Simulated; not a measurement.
# C₆H₁₉N₃OSi: single points with varied inputs

How do the results and run time of C₆H₁₉N₃OSi respond when the settings are drawn wide?

Program: an electronic-structure code, Gaussian basis. Level of theory: the settings change from run to run. These are calculated values, not measurements.

### Step 1. The geometry

The structure was relaxed beforehand with PBE0-D4 in a triple-zeta def2 set.

SMILES `CN(C)[Si](O)(N(C)C)N(C)C`, 30 atoms, charge 0, spin multiplicity 1.

Atoms are counted from 1 here; the program's logs count them from 0.

Bond lengths: C1–N2 1.443 Å, C1–H12 1.091 Å, C1–H13 1.100 Å, C1–H14 1.098 Å, N2–C3 1.439 Å, N2–Si4 1.713 Å, C3–H15 1.099 Å, C3–H16 1.101 Å, C3–H17 1.091 Å, Si4–O5 1.654 Å, Si4–N6 1.717 Å, Si4–N9 1.708 Å, O5–H18 0.958 Å, N6–C7 1.440 Å, N6–C8 1.441 Å, C7–H19 1.100 Å, C7–H20 1.090 Å, C7–H21 1.099 Å and more. Angles: N2–C1–H12 110.4°, N2–C1–H13 112.0°, N2–C1–H14 110.9°, H12–C1–H13 108.1°, H12–C1–H14 108.0°, H13–C1–H14 107.3°, C1–N2–C3 113.2°, C1–N2–Si4 120.8°, C3–N2–Si4 124.3°, N2–C3–H15 111.2°, N2–C3–H16 112.0°, N2–C3–H17 110.5°, H15–C3–H16 106.9°, H15–C3–H17 108.1°, H16–C3–H17 108.0°, N2–Si4–O5 108.6°, N2–Si4–N6 106.0°, N2–Si4–N9 113.9° and more.

### Step 2. r2SCAN50/def2-mTZVPP

The input, in.yaml:

```yaml
crystal:
  periodic: [false, false, false]
  atoms:
    - {symbol: C, position_ang: [-2.021082, -1.965744, 0.535764]}
    - {symbol: N, position_ang: [-1.304831, -0.726226, 0.716503]}
    - {symbol: C, position_ang: [-1.268000, -0.287119, 2.086603]}
    - {symbol: Si, position_ang: [-0.292068, -0.111460, -0.520626]}
    - {symbol: O, position_ang: [-1.008568, -0.400569, -1.982683]}
    - {symbol: N, position_ang: [-0.076303, 1.555688, -0.172434]}
    - {symbol: C, position_ang: [1.166127, 2.251843, -0.383209]}
    - {symbol: C, position_ang: [-1.186816, 2.434578, 0.091445]}
    - {symbol: N, position_ang: [1.203877, -0.924855, -0.657804]}
    - {symbol: C, position_ang: [1.935314, -1.338101, 0.510616]}
    - {symbol: C, position_ang: [1.951183, -1.046515, -1.882889]}
    - {symbol: H, position_ang: [-2.037548, -2.244983, -0.518302]}
    - {symbol: H, position_ang: [-1.563921, -2.791286, 1.101271]}
    - {symbol: H, position_ang: [-3.060741, -1.871436, 0.877563]}
    - {symbol: H, position_ang: [-2.279618, -0.087883, 2.467261]}
    - {symbol: H, position_ang: [-0.818620, -1.042603, 2.749628]}
    - {symbol: H, position_ang: [-0.684471, 0.629697, 2.177553]}
    - {symbol: H, position_ang: [-1.672172, 0.235591, -2.250930]}
    - {symbol: H, position_ang: [1.121851, 2.930845, -1.247899]}
    - {symbol: H, position_ang: [1.974168, 1.540168, -0.555501]}
    - {symbol: H, position_ang: [1.431070, 2.859138, 0.493525]}
    - {symbol: H, position_ang: [-2.098639, 1.857598, 0.260646]}
    - {symbol: H, position_ang: [-1.009440, 3.045364, 0.987909]}
    - {symbol: H, position_ang: [-1.371891, 3.130821, -0.740855]}
    - {symbol: H, position_ang: [2.278931, -2.376866, 0.412870]}
    - {symbol: H, position_ang: [2.825590, -0.715533, 0.690317]}
    - {symbol: H, position_ang: [1.304222, -1.280814, 1.399665]}
    - {symbol: H, position_ang: [1.332505, -0.760283, -2.732972]}
    - {symbol: H, position_ang: [2.854860, -0.416663, -1.883500]}
    - {symbol: H, position_ang: [2.279332, -2.083192, -2.038233]}
basis:
  gaussian: {orbitals: def2-mTZVPP}
hamiltonian: {xc: {name: r2SCAN50}}
```

The run is started by

```bash
> dft run in.yaml --threads 11 --pin off --events-out ev --progress --plain --max-ram 120832MiB --backend cuda --devices 0, --max-vram 75GiB
```

Standard output:

```text
Functional definition: r2SCAN50
  name "r2SCAN50"
  cite "Bursch, Neugebauer, Ehlert & Grimme, J. Chem. Phys. 156, 134105 (2022) doi:10.1063/5.0086040"
  cite "Furness, Kaplan, Ning, Perdew & Sun, J. Phys. Chem. Lett. 11, 8208 (2020) doi:10.1021/acs.jpclett.0c02405"
  cite "Furness, Kaplan, Ning, Perdew & Sun, J. Phys. Chem. Lett. 11, 9248 (2020) doi:10.1021/acs.jpclett.0c03077"
  parent r2scan
  parameter a = 0.5
  parameter k0 = 0.174
  parameter k1 = 0.065
  parameter a1 = 4.9479
  exchange = (1 - a)*r2scan_x(k0 = k0, k1 = k1, a1 = a1) + a*exact_x
  correlation = r2scan_c
3429 factors; their error is unknown
mean field evaluation 1: about -20909.6495 eV, gradient 8.3e1 eV
mean field evaluation 2: about -20911.2853 eV, gradient 7.7e1 eV
mean field evaluation 4: about -20923.2600 eV, gradient 2.9e0 eV
mean field evaluation 8: about -20923.2792 eV, gradient 1.5e-1 eV
mean field evaluation 16: about -20923.4355 eV, gradient 6.5e-4 eV
mean field -20923.43548341 eV, -768.9220716012 hartree, gradient 8.1e-6 eV, S^2 0.000000; 0 other end points of the search recorded, 0 dependent functions left out
reference -20923.43549165 eV, -768.9220719040 hartree; 49, 49 occupied and 283, 283 virtual orbitals, 3429 factors
Total energy: -20923.43549165 eV, -768.9220719040 hartree
```

Run time: 1.8 s. Hardware: 1 × H100 with 11 threads of AMD EPYC 7R13, shared host; peak host memory 1 GiB.

### Step 3. RPBE/x2c-TZVPPall

Set apart from the defaults: atoms shaken by 0.15 Å, D3(BJ) dispersion.

The input, in.yaml:

```yaml
crystal:
  periodic: [false, false, false]
  atoms:
    - {symbol: C, position_ang: [-1.843595, -1.727593, 0.515019]}
    - {symbol: N, position_ang: [-1.406227, -0.477091, 0.751147]}
    - {symbol: C, position_ang: [-1.059832, -0.292648, 2.054572]}
    - {symbol: Si, position_ang: [-0.429719, -0.113042, -0.620252]}
    - {symbol: O, position_ang: [-1.050889, -0.186084, -1.801719]}
    - {symbol: N, position_ang: [-0.068783, 1.959956, -0.083356]}
    - {symbol: C, position_ang: [1.057807, 2.236625, -0.401264]}
    - {symbol: C, position_ang: [-1.272018, 2.225262, 0.046019]}
    - {symbol: N, position_ang: [1.187611, -0.862706, -0.438958]}
    - {symbol: C, position_ang: [1.997703, -1.398992, 0.522546]}
    - {symbol: C, position_ang: [2.015359, -1.220185, -2.042533]}
    - {symbol: H, position_ang: [-2.245408, -2.327144, -0.589359]}
    - {symbol: H, position_ang: [-1.254593, -2.770010, 1.194933]}
    - {symbol: H, position_ang: [-2.961642, -1.726466, 0.914837]}
    - {symbol: H, position_ang: [-2.260280, 0.026195, 2.413873]}
    - {symbol: H, position_ang: [-0.709800, -0.851706, 2.755824]}
    - {symbol: H, position_ang: [-0.548401, 0.609242, 2.362009]}
    - {symbol: H, position_ang: [-1.483843, 0.140860, -2.105356]}
    - {symbol: H, position_ang: [1.165701, 3.087201, -1.053847]}
    - {symbol: H, position_ang: [2.140260, 1.479691, -0.459907]}
    - {symbol: H, position_ang: [1.642647, 2.772703, 0.531840]}
    - {symbol: H, position_ang: [-2.113291, 1.721870, 0.341482]}
    - {symbol: H, position_ang: [-0.967531, 3.094818, 1.090275]}
    - {symbol: H, position_ang: [-1.437093, 3.215637, -0.930351]}
    - {symbol: H, position_ang: [2.492376, -2.362475, 0.395469]}
    - {symbol: H, position_ang: [3.087916, -0.642743, 0.686078]}
    - {symbol: H, position_ang: [1.096463, -1.110216, 1.447684]}
    - {symbol: H, position_ang: [1.541361, -0.648993, -2.637136]}
    - {symbol: H, position_ang: [2.474421, -0.257239, -2.060782]}
    - {symbol: H, position_ang: [2.293385, -2.080508, -1.823411]}
basis:
  gaussian: {orbitals: x2c-TZVPPall}
hamiltonian: {xc: {name: RPBE}, dispersion: d3bj}
```

Same command.

Standard output:

```text
Functional definition: RPBE
  name "RPBE"
  cite "Hammer, Hansen & Nørskov, Phys. Rev. B 59, 7413 (1999) doi:10.1103/PhysRevB.59.7413"
  cite "Perdew, Burke & Ernzerhof, Phys. Rev. Lett. 77, 3865 (1996) doi:10.1103/PhysRevLett.77.3865"
  parameter kappa = 0.804
  parameter beta = 0.06672455060314922
  exchange = rpbe_x(kappa = kappa, mu = beta*pi^2/3)
  correlation = pbe_c(beta = beta)
3119 factors; their error is unknown
mean field evaluation 1: about -20880.2568 eV, gradient 1.6e2 eV
mean field evaluation 2: about -20671.2177 eV, gradient 3.0e2 eV
mean field evaluation 4: about -20927.6881 eV, gradient 3.3e1 eV
mean field evaluation 8: about -20929.9648 eV, gradient 1.1e0 eV
mean field evaluation 16: about -20929.8872 eV, gradient 2.2e-2 eV
mean field -20929.88716813 eV, -769.1591666416 hartree, gradient 8.0e-5 eV, S^2 0.000000; 0 other end points of the search recorded, 0 dependent functions left out
reference -20929.88723112 eV, -769.1591689566 hartree; 49, 49 occupied and 569, 569 virtual orbitals, 3119 factors
Total energy: -20933.71312569 eV, -769.2997679888 hartree
Relativity: scalar
```

Wall time 2.5 s (1 × H100 with 11 threads of AMD EPYC 7R13, shared host); peak host memory 1.2 GiB.

### Step 4. RPBE/aug-cc-pVDZ

Set apart from the defaults: atoms shaken by 0.15 Å, D4 dispersion.

The input, in.yaml:

```yaml
crystal:
  periodic: [false, false, false]
  atoms:
    - {symbol: C, position_ang: [-2.132981, -1.760173, 0.626603]}
    - {symbol: N, position_ang: [-1.215561, -0.761568, 0.328468]}
    - {symbol: C, position_ang: [-1.541659, -0.308636, 2.122377]}
    - {symbol: Si, position_ang: [-0.314906, -0.098209, -0.294665]}
    - {symbol: O, position_ang: [-0.774456, -0.638383, -1.906483]}
    - {symbol: N, position_ang: [-0.116862, 1.596036, -0.268665]}
    - {symbol: C, position_ang: [0.979110, 2.084923, -0.341647]}
    - {symbol: C, position_ang: [-1.177546, 2.532702, 0.134535]}
    - {symbol: N, position_ang: [0.868349, -0.938478, -0.704492]}
    - {symbol: C, position_ang: [2.045264, -1.315946, 0.818184]}
    - {symbol: C, position_ang: [2.104321, -1.122403, -2.192529]}
    - {symbol: H, position_ang: [-2.133984, -2.307321, -0.466730]}
    - {symbol: H, position_ang: [-1.543657, -2.947826, 1.051882]}
    - {symbol: H, position_ang: [-3.382242, -2.032336, 0.812924]}
    - {symbol: H, position_ang: [-2.526230, -0.193966, 2.573884]}
    - {symbol: H, position_ang: [-0.764802, -1.145360, 2.813675]}
    - {symbol: H, position_ang: [-0.675752, 0.520355, 2.082833]}
    - {symbol: H, position_ang: [-1.710269, 0.183423, -2.055692]}
    - {symbol: H, position_ang: [1.235180, 2.731791, -1.465964]}
    - {symbol: H, position_ang: [2.148157, 1.726685, -0.231508]}
    - {symbol: H, position_ang: [1.430820, 2.814604, 0.573791]}
    - {symbol: H, position_ang: [-2.405503, 1.907591, 0.212204]}
    - {symbol: H, position_ang: [-1.028293, 2.900816, 0.954845]}
    - {symbol: H, position_ang: [-1.184134, 3.035262, -0.834772]}
    - {symbol: H, position_ang: [2.140133, -2.022461, 0.560379]}
    - {symbol: H, position_ang: [3.057802, -0.820955, 0.817187]}
    - {symbol: H, position_ang: [1.510290, -1.440906, 1.347680]}
    - {symbol: H, position_ang: [1.383496, -0.569518, -2.801056]}
    - {symbol: H, position_ang: [3.072806, -0.212828, -1.856899]}
    - {symbol: H, position_ang: [2.301574, -2.267477, -2.025880]}
basis:
  gaussian: {orbitals: aug-cc-pVDZ}
hamiltonian: {xc: {name: RPBE}, dispersion: d4}
output: {forces: true}
```

Launched as before.

Standard output:

```text
Functional definition: RPBE
  name "RPBE"
  cite "Hammer, Hansen & Nørskov, Phys. Rev. B 59, 7413 (1999) doi:10.1103/PhysRevB.59.7413"
  cite "Perdew, Burke & Ernzerhof, Phys. Rev. Lett. 77, 3865 (1996) doi:10.1103/PhysRevLett.77.3865"
  parameter kappa = 0.804
  parameter beta = 0.06672455060314922
  exchange = rpbe_x(kappa = kappa, mu = beta*pi^2/3)
  correlation = pbe_c(beta = beta)
3826 factors; their error is unknown
mean field evaluation 1: about -20840.9950 eV, gradient 1.5e2 eV
mean field evaluation 2: about -19894.1977 eV, gradient 5.2e2 eV
mean field evaluation 4: about -20811.9655 eV, gradient 1.6e2 eV
mean field evaluation 8: about -20896.8478 eV, gradient 6.9e0 eV
mean field evaluation 16: about -20896.8168 eV, gradient 1.5e-1 eV
mean field -20896.81681199 eV, -767.9438534695 hartree, gradient 5.2e-5 eV, S^2 0.000000; 0 other end points of the search recorded, 0 dependent functions left out
the calculation of the forces begins
reference -20896.81698320 eV, -767.9438597613 hartree; 49, 49 occupied and 379, 379 virtual orbitals, 3826 factors
Total energy: -20899.94043954 eV, -768.0586446648 hartree
Atom 0 at    -2.132981    -1.760173     0.626603 Å, force    -1.415256    -9.432989    -5.133702 eV/Å
Atom 1 at    -1.215561    -0.761568     0.328468 Å, force   -29.998407   -17.094769    25.151286 eV/Å
Atom 2 at    -1.541659    -0.308636     2.122377 Å, force     7.748876     0.376375     1.225168 eV/Å
Atom 3 at    -0.314906    -0.098209    -0.294665 Å, force    19.258852    21.804463   -18.661232 eV/Å
Atom 4 at    -0.774456    -0.638383    -1.906483 Å, force    -5.553541     3.928166    -2.382938 eV/Å
Atom 5 at    -0.116862     1.596036    -0.268665 Å, force   -11.133553    -6.312882     3.208203 eV/Å
Atom 6 at     0.979110     2.084923    -0.341647 Å, force    17.401019     9.388827    -1.858160 eV/Å
Atom 7 at    -1.177546     2.532702     0.134535 Å, force    -5.034924    -6.969526   -10.730809 eV/Å
Atom 8 at     0.868349    -0.938478    -0.704492 Å, force    15.332625    -6.850965    -0.804770 eV/Å
Atom 9 at     2.045264    -1.315946     0.818184 Å, force    16.553694    34.028488   -14.340519 eV/Å
Atom 10 at     2.104321    -1.122403    -2.192529 Å, force     0.304152     2.456224     5.241416 eV/Å
Atom 11 at    -2.133984    -2.307321    -0.466730 Å, force    -0.636719     0.612962     1.326165 eV/Å
Atom 12 at    -1.543657    -2.947826     1.051882 Å, force    -1.172917     3.010279    -0.046620 eV/Å
Atom 13 at    -3.382242    -2.032336     0.812924 Å, force     3.036471     2.287179     0.292424 eV/Å
Atom 14 at    -2.526230    -0.193966     2.573884 Å, force    -0.423277     0.248510    -0.621236 eV/Å
Atom 15 at    -0.764802    -1.145360     2.813675 Å, force    -2.573066     1.620659    -1.949746 eV/Å
Atom 16 at    -0.675752     0.520355     2.082833 Å, force    -2.474119    -0.442959     0.799911 eV/Å
Atom 17 at    -1.710269     0.183423    -2.055692 Å, force     3.134024    -3.002669    -0.041289 eV/Å
Atom 18 at     1.235180     2.731791    -1.465964 Å, force    -0.599065    -0.697913     2.336242 eV/Å
Atom 19 at     2.148157     1.726685    -0.231508 Å, force    -2.765249    -1.561585    -0.648098 eV/Å
Atom 20 at     1.430820     2.814604     0.573791 Å, force    -1.826402    -0.156658    -1.419052 eV/Å
Atom 21 at    -2.405503     1.907591     0.212204 Å, force     3.187438     1.361705    -0.228041 eV/Å
Atom 22 at    -1.028293     2.900816     0.954845 Å, force     1.905391     5.168130     9.593249 eV/Å
Atom 23 at    -1.184134     3.035262    -0.834772 Å, force    -0.879119     1.791492     0.427699 eV/Å
Atom 24 at     2.140133    -2.022461     0.560379 Å, force     5.163782   -31.215954   -12.210671 eV/Å
Atom 25 at     3.057802    -0.820955     0.817187 Å, force    -1.536728     0.347902     0.519742 eV/Å
Atom 26 at     1.510290    -1.440906     1.347680 Å, force   -22.264009    -3.006838    23.809966 eV/Å
Atom 27 at     1.383496    -0.569518    -2.801056 Å, force     0.047529    -0.846996    -0.941885 eV/Å
Atom 28 at     3.072806    -0.212828    -1.856899 Å, force    -2.511190    -3.072719    -0.980097 eV/Å
Atom 29 at     2.301574    -2.267477    -2.025880 Å, force    -0.276312     2.234060    -0.932605 eV/Å
Dipole moment:    -0.108652     0.081805     0.669865 e Å
```

It took 2.5 s on 1 × H100 with 11 threads of AMD EPYC 7R13, shared host; peak host memory 1.1 GiB.

Largest force 42.717 eV/Å, dipole 3.28 D.

### Step 5. wB97X/cc-pVTZ

This run has atoms shaken by 0.08 Å.

The input, in.yaml:

```yaml
crystal:
  periodic: [false, false, false]
  atoms:
    - {symbol: C, position_ang: [-2.092662, -1.930058, 0.577764]}
    - {symbol: N, position_ang: [-1.357154, -0.712540, 0.658444]}
    - {symbol: C, position_ang: [-1.228482, -0.331916, 2.003280]}
    - {symbol: Si, position_ang: [-0.365038, 0.019161, -0.512796]}
    - {symbol: O, position_ang: [-0.996830, -0.454021, -1.952919]}
    - {symbol: N, position_ang: [-0.124086, 1.582257, -0.093152]}
    - {symbol: C, position_ang: [1.050074, 2.334756, -0.508748]}
    - {symbol: C, position_ang: [-1.100804, 2.504009, 0.192531]}
    - {symbol: N, position_ang: [1.166014, -0.972535, -0.719678]}
    - {symbol: C, position_ang: [1.951764, -1.448540, 0.457094]}
    - {symbol: C, position_ang: [2.035017, -1.021888, -1.756016]}
    - {symbol: H, position_ang: [-2.225079, -2.185089, -0.632705]}
    - {symbol: H, position_ang: [-1.575509, -2.801150, 0.975346]}
    - {symbol: H, position_ang: [-3.119412, -1.805516, 1.027304]}
    - {symbol: H, position_ang: [-2.124219, -0.139645, 2.417541]}
    - {symbol: H, position_ang: [-0.765222, -0.950827, 2.771041]}
    - {symbol: H, position_ang: [-0.676675, 0.637405, 2.010898]}
    - {symbol: H, position_ang: [-1.692317, 0.311978, -2.226856]}
    - {symbol: H, position_ang: [1.119635, 2.803612, -1.275727]}
    - {symbol: H, position_ang: [2.094022, 1.470401, -0.540608]}
    - {symbol: H, position_ang: [1.434514, 2.864787, 0.387611]}
    - {symbol: H, position_ang: [-2.103707, 1.720525, 0.153972]}
    - {symbol: H, position_ang: [-0.897979, 3.104384, 0.985481]}
    - {symbol: H, position_ang: [-1.285314, 3.186624, -0.718339]}
    - {symbol: H, position_ang: [2.265465, -2.486068, 0.341175]}
    - {symbol: H, position_ang: [2.799701, -0.655052, 0.627351]}
    - {symbol: H, position_ang: [1.365799, -1.343055, 1.394423]}
    - {symbol: H, position_ang: [1.311361, -0.744915, -2.754878]}
    - {symbol: H, position_ang: [2.797021, -0.471524, -1.788940]}
    - {symbol: H, position_ang: [2.262185, -1.935857, -1.993657]}
basis:
  gaussian: {orbitals: cc-pVTZ}
hamiltonian: {xc: {name: wB97X}}
output: {forces: true}
```

Launched as before.

Standard output:

```text
Functional definition: wB97X
  name "wB97X"
  cite "Chai & Head-Gordon, J. Chem. Phys. 128, 084106 (2008) doi:10.1063/1.2834918"
  cite "Becke, J. Chem. Phys. 107, 8554 (1997) doi:10.1063/1.475007"
  parameter omega = 0.3/bohr
  parameter cx = 0.157706
  parameter cx1 = 0.726479
  parameter cx2 = 1.04760
  parameter cx3 = -5.70635
  parameter cx4 = 13.2794
  parameter css1 = -4.33879
  parameter css2 = 18.2308
  parameter css3 = -31.7430
  parameter css4 = 17.2901
  parameter cos1 = 2.37031
  parameter cos2 = -11.3995
  parameter cos3 = 6.58405
  parameter cos4 = -3.78132
  # The coefficients of nought are those of the uniform gas.
  exchange = spin_sum(e_x_unif_sr(omega)*poly(b97_u_x, 1 - cx, cx1, cx2, cx3, cx4)) + cx*exact_x_sr(omega)
      + exact_x_lr(omega)
  correlation = spin_sum(e_c_pw_same_spin*poly(b97_u_same, 1, css1, css2, css3, css4))
      + integral(e_c_pw_opposite_spin*poly(b97_u_opposite, 1, cos1, cos2, cos3, cos4))
3100 factors; their error is unknown
793 factors; integrals over basis functions are off by at most 6.5e-6 eV
mean field evaluation 1: about -20911.5702 eV, gradient 8.2e1 eV
mean field evaluation 2: about -20914.8410 eV, gradient 7.5e1 eV
mean field evaluation 4: about -20925.2272 eV, gradient 3.9e0 eV
mean field evaluation 8: about -20925.2581 eV, gradient 7.3e-2 eV
mean field evaluation 16: about -20925.2253 eV, gradient 2.6e-4 eV
mean field -20925.22525138 eV, -768.9878443612 hartree, gradient 4.8e-5 eV, S^2 0.000000; 0 other end points of the search recorded, 0 dependent functions left out
the calculation of the forces begins
reference -20925.22520099 eV, -768.9878425092 hartree; 49, 49 occupied and 551, 551 virtual orbitals, 3100 factors
Total energy: -20925.22520099 eV, -768.9878425092 hartree
Atom 0 at    -2.092662    -1.930058     0.577764 Å, force    -1.457378    -0.796137    -4.416056 eV/Å
Atom 1 at    -1.357154    -0.712540     0.658444 Å, force     0.211478    -0.498848     0.479491 eV/Å
Atom 2 at    -1.228482    -0.331916     2.003280 Å, force     3.176865     2.187310     0.380219 eV/Å
Atom 3 at    -0.365038     0.019161    -0.512796 Å, force     2.492087    -5.359710    -0.870382 eV/Å
Atom 4 at    -0.996830    -0.454021    -1.952919 Å, force    -3.322339     3.908911    -1.801209 eV/Å
Atom 5 at    -0.124086     1.582257    -0.093152 Å, force     3.344038     1.962933    -1.358305 eV/Å
Atom 6 at     1.050074     2.334756    -0.508748 Å, force     4.713215    -9.572459    11.347219 eV/Å
Atom 7 at    -1.100804     2.504009     0.192531 Å, force    -6.104830    -2.399460    -4.462468 eV/Å
Atom 8 at     1.166014    -0.972535    -0.719678 Å, force    -1.894073     0.530528     5.111790 eV/Å
Atom 9 at     1.951764    -1.448540     0.457094 Å, force    -0.686221     2.952460     0.778251 eV/Å
Atom 10 at     2.035017    -1.021888    -1.756016 Å, force    -9.071191     0.993363    -5.672650 eV/Å
Atom 11 at    -2.225079    -2.185089    -0.632705 Å, force     0.074634     0.559519     3.271455 eV/Å
Atom 12 at    -1.575509    -2.801150     0.975346 Å, force     0.051880    -0.010399     0.410293 eV/Å
Atom 13 at    -3.119412    -1.805516     1.027304 Å, force     0.954411    -0.304873    -0.341844 eV/Å
Atom 14 at    -2.124219    -0.139645     2.417541 Å, force    -3.636624     0.851844     1.417981 eV/Å
Atom 15 at    -0.765222    -0.950827     2.771041 Å, force     0.664190    -0.880989    -0.537531 eV/Å
Atom 16 at    -0.676675     0.637405     2.010898 Å, force    -0.285736    -0.662801     0.467070 eV/Å
Atom 17 at    -1.692317     0.311978    -2.226856 Å, force     2.395520    -3.063123     0.619790 eV/Å
Atom 18 at     1.119635     2.803612    -1.275727 Å, force    -0.143593     5.784429    -9.572332 eV/Å
Atom 19 at     2.094022     1.470401    -0.540608 Å, force    -3.236488     2.492441    -0.290552 eV/Å
Atom 20 at     1.434514     2.864787     0.387611 Å, force    -0.489858     0.445722    -0.660091 eV/Å
Atom 21 at    -2.103707     1.720525     0.153972 Å, force     1.926131     3.103124     1.167574 eV/Å
Atom 22 at    -0.897979     3.104384     0.985481 Å, force     0.063853     1.508368     2.886622 eV/Å
Atom 23 at    -1.285314     3.186624    -0.718339 Å, force     0.110010    -0.638429     1.227503 eV/Å
Atom 24 at     2.265465    -2.486068     0.341175 Å, force     0.376803     0.178636    -0.062499 eV/Å
Atom 25 at     2.799701    -0.655052     0.627351 Å, force    -0.743720    -1.917156    -0.283277 eV/Å
Atom 26 at     1.365799    -1.343055     1.394423 Å, force     0.090616    -0.386695    -0.492055 eV/Å
Atom 27 at     1.311361    -0.744915    -2.754878 Å, force     2.270940    -0.380998     2.187823 eV/Å
Atom 28 at     2.797021    -0.471524    -1.788940 Å, force     6.396985     4.983876     0.180602 eV/Å
Atom 29 at     2.262185    -1.935857    -1.993657 Å, force     1.758395    -5.571388    -1.112432 eV/Å
Dipole moment:    -0.129247     0.547981     0.189107 e Å
```

Wall time 3.4 s (1 × H100 with 11 threads of AMD EPYC 7R13, shared host); peak host memory 1.5 GiB.

Largest force 15.576 eV/Å, dipole 2.85 D.

(Continued in part 2 of 2.)
